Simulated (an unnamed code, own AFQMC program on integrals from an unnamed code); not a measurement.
# CH4Ge (singlet): AFQMC on the coupled-cluster ladder at distance Ge1–C2 = 5.231 Å, 6-31G

How near does AFQMC come to the top of the ladder for CH4Ge (singlet)?

Program: unnamed code, Gaussian basis, and an in-house AFQMC program on its integrals; all values are calculated. Level of theory: 6-31G, frozen cores. These are calculated values, not measurements.

To be run: PBE (unrestricted); r2SCAN (unrestricted); PBE0 (unrestricted); B3LYP (unrestricted); wB97M-V (unrestricted); B2PLYP (unrestricted); CCSD(T) on RHF; CCSDT(Q) on RHF; Phaseless AFQMC, CISD trial on RHF; UHF; CCSD(T) on UHF; CCSDT(Q) on UHF.

8 further runs of the same task are left out: 8 that didn't finish.

## Step 1: The system

The geometry derives from a PBE0/def2-TZVP stationary point (not a proven minimum). One bond is set to the value named and the two fragments are kept rigid. No spin-orbit coupling is included. The filled d shell of Ge may be among the frozen orbitals whatever the setting's name suggests; the logs give the count.

6 atoms, charge 0, spin multiplicity 1.

Atoms are counted from 1 here; the program's logs count them from 0.

Bond lengths: Ge1–H3 1.544 Å, Ge1–H4 1.540 Å, Ge1–H5 1.540 Å, C2–H6 1.109 Å. Angles: H3–Ge1–H4 109.4°, H3–Ge1–H5 109.4°, H4–Ge1–H5 108.2°.

## Step 2: PBE (unrestricted)

The input, in.yaml:

```yaml
crystal:
  periodic: [false, false, false]
  atoms:
    - {symbol: Ge, position_ang: [0.000000, 0.054175, 0.752440]}
    - {symbol: C, position_ang: [0.000000, -0.380174, -4.460496]}
    - {symbol: H, position_ang: [0.000002, 1.445966, 1.421209]}
    - {symbol: H, position_ang: [1.247538, -0.728862, 1.202784]}
    - {symbol: H, position_ang: [-1.247540, -0.728859, 1.202784]}
    - {symbol: H, position_ang: [0.000001, 0.637688, -4.901835]}
basis:
  gaussian: {orbitals: 6-31G}
magnetization: {spin_polarized: true, initial_magnetization: 0}
hamiltonian: {xc: {name: PBE}}
output: {orbitals: {seedname: orbitals}}
```

Launch:

```
$ dft run in.yaml --threads 1 --pin off --events-out ev --progress --plain --max-ram 1382MiB
```

Output:

```text
Functional definition: PBE
  name "PBE"
  cite "Perdew, Burke & Ernzerhof, Phys. Rev. Lett. 77, 3865 (1996) doi:10.1103/PhysRevLett.77.3865"
  parent pbe
  parameter kappa = 0.804
  parameter beta = 0.06672455060314922
  exchange = pbe_x(kappa = kappa, mu = beta*pi^2/3)
  correlation = pbe_c(beta = beta)
505 factors; integrals over basis functions are off by at most 4.4e-4 eV
mean field evaluation 1: about -57581.9442 eV, gradient 2.8e1 eV
mean field evaluation 2: about -57490.8816 eV, gradient 5.6e1 eV
mean field evaluation 4: about -57581.3998 eV, gradient 2.0e1 eV
mean field evaluation 8: about -57590.9102 eV, gradient 4.8e-2 eV
mean field evaluation 16: about -57591.0103 eV, gradient 1.3e0 eV
mean field evaluation 32: about -57591.7504 eV, gradient 3.6e-3 eV
mean field evaluation 64: about -57591.7495 eV, gradient 3.4e-2 eV
mean field evaluation 96: about -57591.7340 eV, gradient 1.5e0 eV
mean field evaluation 128: about -57590.8874 eV, gradient 1.5e0 eV
mean field evaluation 160: about -57591.7120 eV, gradient 6.4e-1 eV
mean field evaluation 192: about -57582.8942 eV, gradient 1.6e1 eV
mean field evaluation 224: about -57591.7476 eV, gradient 8.8e-3 eV
mean field evaluation 256: about -57591.5565 eV, gradient 2.1e0 eV
mean field evaluation 288: about -57591.7343 eV, gradient 3.0e-1 eV
mean field -57591.75047509 eV, -2116.4577928690 hartree, gradient 1.9e-6 eV, S^2 1.140061; 20 other end points of the search recorded, 0 dependent functions left out
reference -57591.75052030 eV, -2116.4577945304 hartree; 21, 21 occupied and 25, 25 virtual orbitals, 505 factors
Total energy: -57591.75052030 eV, -2116.4577945304 hartree
```

Run time: 25 s. Hardware: 1 thread of Arm Neoverse V1, shared host.

From the report: ⟨S²⟩ of the determinant 1.140 (pure singlet: 0.00). The determinant is far from a pure spin state, so its energy mixes those of several spin states (harmless only where they are near-degenerate, as at dissociation).

## Step 3: r2SCAN (unrestricted)

Edit in.yaml of step 2 so:

```diff
@@ -12,3 +12,2 @@
 magnetization: {spin_polarized: true, initial_magnetization: 0}
-hamiltonian: {xc: {name: PBE}}
-output: {orbitals: {seedname: orbitals}}
+hamiltonian: {xc: {name: r2SCAN}}
```

The command is unchanged.

Output (excerpt; [...] marks lines left out):

```text
Functional definition: r2SCAN
  name "r2SCAN"
  cite "Furness, Kaplan, Ning, Perdew & Sun, J. Phys. Chem. Lett. 11, 8208 (2020) doi:10.1021/acs.jpclett.0c02405"
  cite "Furness, Kaplan, Ning, Perdew & Sun, J. Phys. Chem. Lett. 11, 9248 (2020) doi:10.1021/acs.jpclett.0c03077"
  parent r2scan
[...]
505 factors; integrals over basis functions are off by at most 4.4e-4 eV
[...]
mean field -57601.01525247 eV, -2116.7982671577 hartree, gradient 2.5e-6 eV, S^2 1.325678; 17 other end points of the search recorded, 0 dependent functions left out
reference -57601.01526785 eV, -2116.7982677231 hartree; 21, 21 occupied and 25, 25 virtual orbitals, 505 factors
Total energy: -57601.01526785 eV, -2116.7982677231 hartree
```

It took 64 s on 1 thread of Arm Neoverse V1, shared host.

From the report: ⟨S²⟩ of the determinant 1.326 (pure singlet: 0.00). The determinant is far from a pure spin state, so its energy mixes those of several spin states (harmless only where they are near-degenerate, as at dissociation).

## Step 4: PBE0 (unrestricted)

Edit in.yaml of step 3 so:

```diff
@@ -12,2 +12,3 @@
 magnetization: {spin_polarized: true, initial_magnetization: 0}
-hamiltonian: {xc: {name: r2SCAN}}
+hamiltonian: {xc: {name: PBE0}}
+output: {orbitals: {seedname: orbitals}}
```

Same command.

Output (excerpt; [...] marks lines left out):

```text
Functional definition: PBE0
  name "PBE0"
  cite "Adamo & Barone, J. Chem. Phys. 110, 6158 (1999) doi:10.1063/1.478522"
  cite "Perdew, Burke & Ernzerhof, Phys. Rev. Lett. 77, 3865 (1996) doi:10.1103/PhysRevLett.77.3865"
  parent pbe
[...]
505 factors; integrals over basis functions are off by at most 4.4e-4 eV
[...]
mean field -57593.73069196 eV, -2116.5305644968 hartree, gradient 1.9e-6 eV, S^2 1.174255; 14 other end points of the search recorded, 0 dependent functions left out
reference -57593.73072595 eV, -2116.5305657457 hartree; 21, 21 occupied and 25, 25 virtual orbitals, 505 factors
Total energy: -57593.73072595 eV, -2116.5305657457 hartree
```

Run time: 19 s. Hardware: 1 thread of Arm Neoverse V1, shared host.

From the report: ⟨S²⟩ of the determinant 1.174 (pure singlet: 0.00). The determinant is far from a pure spin state, so its energy mixes those of several spin states (harmless only where they are near-degenerate, as at dissociation).

## Step 5: B3LYP (unrestricted)

Edit in.yaml of step 4 so:

```diff
@@ -12,3 +12,2 @@
 magnetization: {spin_polarized: true, initial_magnetization: 0}
-hamiltonian: {xc: {name: PBE0}}
-output: {orbitals: {seedname: orbitals}}
+hamiltonian: {xc: {name: B3LYP}}
```

Same command.

Output (excerpt; [...] marks lines left out):

```text
Functional definition: B3LYP
  name "B3LYP"
  cite "Stephens, Devlin, Chabalowski & Frisch, J. Phys. Chem. 98, 11623 (1994) doi:10.1021/j100096a001"
  cite "Becke, Phys. Rev. A 38, 3098 (1988) doi:10.1103/PhysRevA.38.3098"
  cite "Lee, Yang & Parr, Phys. Rev. B 37, 785 (1988) doi:10.1103/PhysRevB.37.785"
  cite "Vosko, Wilk & Nusair, Can. J. Phys. 58, 1200 (1980) doi:10.1139/p80-159"
[...]
505 factors; integrals over basis functions are off by at most 4.4e-4 eV
[...]
mean field -57603.90642480 eV, -2116.9045157814 hartree, gradient 5.4e-6 eV, S^2 1.019298; 13 other end points of the search recorded, 0 dependent functions left out
reference -57603.90669992 eV, -2116.9045258917 hartree; 21, 21 occupied and 25, 25 virtual orbitals, 505 factors
Total energy: -57603.90669992 eV, -2116.9045258917 hartree
```

Wall time 18 s (1 thread of Arm Neoverse V1, shared host).

From the report: ⟨S²⟩ of the determinant 1.019 (pure singlet: 0.00). The determinant is far from a pure spin state, so its energy mixes those of several spin states (harmless only where they are near-degenerate, as at dissociation).

## Step 6: wB97M-V (unrestricted)

Edit in.yaml of step 5 so:

```diff
@@ -12,2 +12,3 @@
 magnetization: {spin_polarized: true, initial_magnetization: 0}
-hamiltonian: {xc: {name: B3LYP}}
+hamiltonian: {xc: {name: wB97M-V}}
+output: {orbitals: {seedname: orbitals}}
```

Same command.

Output (excerpt; [...] marks lines left out):

```text
Functional definition: wB97M-V
  name "wB97M-V"
  cite "Mardirossian & Head-Gordon, J. Chem. Phys. 144, 214110 (2016) doi:10.1063/1.4952647"
  cite "Becke, J. Chem. Phys. 107, 8554 (1997) doi:10.1063/1.475007"
  cite "Vydrov & Van Voorhis, J. Chem. Phys. 133, 244103 (2010) doi:10.1063/1.3521275"
  # Of w^i u^j: cxij and so on, Table III.
[...]
  gx(w, u) = 1 - cx + cx01*u + cx10*w
  gss(w, u) = css00 + css04*u^4 + css10*w + css20*w^2 + css43*w^4*u^3
  gos(w, u) = cos00 + cos10*w + (cos20 + cos21*u)*w^2 + (cos60 + cos61*u)*w^6
[...]
      + integral(e_c_pw_mod_opposite_spin*gos(b97_w_opposite, b97_u_opposite)) + vv10(b, c)
505 factors; integrals over basis functions are off by at most 4.4e-4 eV
155 factors; integrals over basis functions are off by at most 9.2e-6 eV
[...]
mean field -57598.31408850 eV, -2116.6990012127 hartree, gradient 2.5e-6 eV, S^2 0.999928; 7 other end points of the search recorded, 0 dependent functions left out
reference -57598.31413605 eV, -2116.6990029603 hartree; 21, 21 occupied and 25, 25 virtual orbitals, 505 factors
Total energy: -57598.31413605 eV, -2116.6990029603 hartree
```

Wall time 38 s (1 thread of Arm Neoverse V1, shared host).

From the report: ⟨S²⟩ of the determinant 1.000 (pure singlet: 0.00). The determinant is far from a pure spin state, so its energy mixes those of several spin states (harmless only where they are near-degenerate, as at dissociation).

## Step 7: B2PLYP (unrestricted)

Edit in.yaml of step 6 so:

```diff
@@ -12,3 +12,3 @@
 magnetization: {spin_polarized: true, initial_magnetization: 0}
-hamiltonian: {xc: {name: wB97M-V}}
-output: {orbitals: {seedname: orbitals}}
+hamiltonian: {xc: {name: B2PLYP}}
+correlation: {electrons: outside_noble_gas}
```

The command is unchanged.

Output (excerpt; [...] marks lines left out):

```text
Functional definition: B2PLYP
  name "B2PLYP"
  cite "Grimme, J. Chem. Phys. 124, 034108 (2006) doi:10.1063/1.2148954"
  cite "Becke, Phys. Rev. A 38, 3098 (1988) doi:10.1103/PhysRevA.38.3098"
  cite "Lee, Yang & Parr, Phys. Rev. B 37, 785 (1988) doi:10.1103/PhysRevB.37.785"
[...]
505 factors; integrals over basis functions are off by at most 4.4e-4 eV
[...]
mean field -57588.17136200 eV, -2116.3262628889 hartree, gradient 1.5e-6 eV, S^2 1.143894; 8 other end points of the search recorded, 0 dependent functions left out
15 core orbitals not correlated: weight in the atoms' cores, before any rotation towards them, 0.997 or more for the frozen orbitals, at most 0.001 for the correlated occupied ones
reference -57588.17153516 eV, -2116.3262692524 hartree; 6, 6 occupied and 25, 25 virtual orbitals, 505 factors
second order -3.18604373 eV of doubles, -0.00000000 eV of singles
Total energy: -57589.03176697 eV, -2116.3578821883 hartree
```

Wall time 17 s (1 thread of Arm Neoverse V1, shared host).

From the report: ⟨S²⟩ of the determinant 1.144 (pure singlet: 0.00). The determinant is far from a pure spin state, so its energy mixes those of several spin states (harmless only where they are near-degenerate, as at dissociation).

## Step 8: CCSD(T) on RHF

Edit in.yaml of step 7 so:

```diff
@@ -11,4 +11,3 @@
   gaussian: {orbitals: 6-31G}
-magnetization: {spin_polarized: true, initial_magnetization: 0}
-hamiltonian: {xc: {name: B2PLYP}}
-correlation: {electrons: outside_noble_gas}
+magnetization: {spin_polarized: false}
+correlation: {method: ccsd_t, electrons: outside_noble_gas, hamiltonian_folder: ham}
```

The command is unchanged.

Output (excerpt; [...] marks lines left out):

```text
Functional definition: HF
  name "HF"
  cite "Fock, Z. Phys. 61, 126 (1930) doi:10.1007/BF01340294"
  parent pbe
[...]
505 factors; integrals over basis functions are off by at most 4.4e-4 eV
[...]
mean field -57546.72869423 eV, -2114.8032729392 hartree, gradient 5.8e-6 eV, S^2 0.000000; 7 other end points of the search recorded, 0 dependent functions left out; unrestricted orbitals would lower it
[...]
determinant -57546.72869423 eV, -2114.8032729392 hartree, with singles and doubles -57553.43735932 eV, -2115.0498118340 hartree
determinant -57546.07359873 eV, -2114.7791986236 hartree, with singles and doubles -57553.17583801 eV, -2115.0402011033 hartree
determinant -57546.72869423 eV, -2114.8032729392 hartree, with singles and doubles -57554.30640443 eV, -2115.0817486528 hartree
determinant -57546.07359873 eV, -2114.7791986236 hartree, with singles and doubles -57554.28659798 eV, -2115.0810207791 hartree
[...]
unrestricted determinant -57551.13264504 eV, -2114.9651151464 hartree, S^2 1.3279
15 core orbitals not correlated: weight in the atoms' cores, before any rotation towards them, 0.999 or more for the frozen orbitals, at most 0.001 for the correlated occupied ones
reference -57546.72869423 eV, -2114.8032729392 hartree; 6, 6 occupied and 25, 25 virtual orbitals, 505 factors
second order -6.05097777 eV of doubles, -0.00000000 eV of singles
cycle   1  -4.69869658 eV  change    -1.5e0 eV  update   1.6e-1
[...]
cycle  22  -7.57769403 eV  change    1.4e-6 eV  update   2.4e-7
perturbative correction -0.62618199 eV, -0.0230117636 hartree
WARN: these amplitudes may be one of several solutions (largest doubles amplitude 0.87, level shift 9.26 eV)
Total energy: -57554.93257025 eV, -2115.1047598221 hartree
```

It took 7.5 s on 1 thread of Arm Neoverse V1, shared host.

From the report: correlation -8.2039 eV; T1 0.040; largest double amplitude 0.87. The report flags that the cluster equations may have other roots.

This run also writes the integrals to the folder ham.

[end of part 1 of 2]
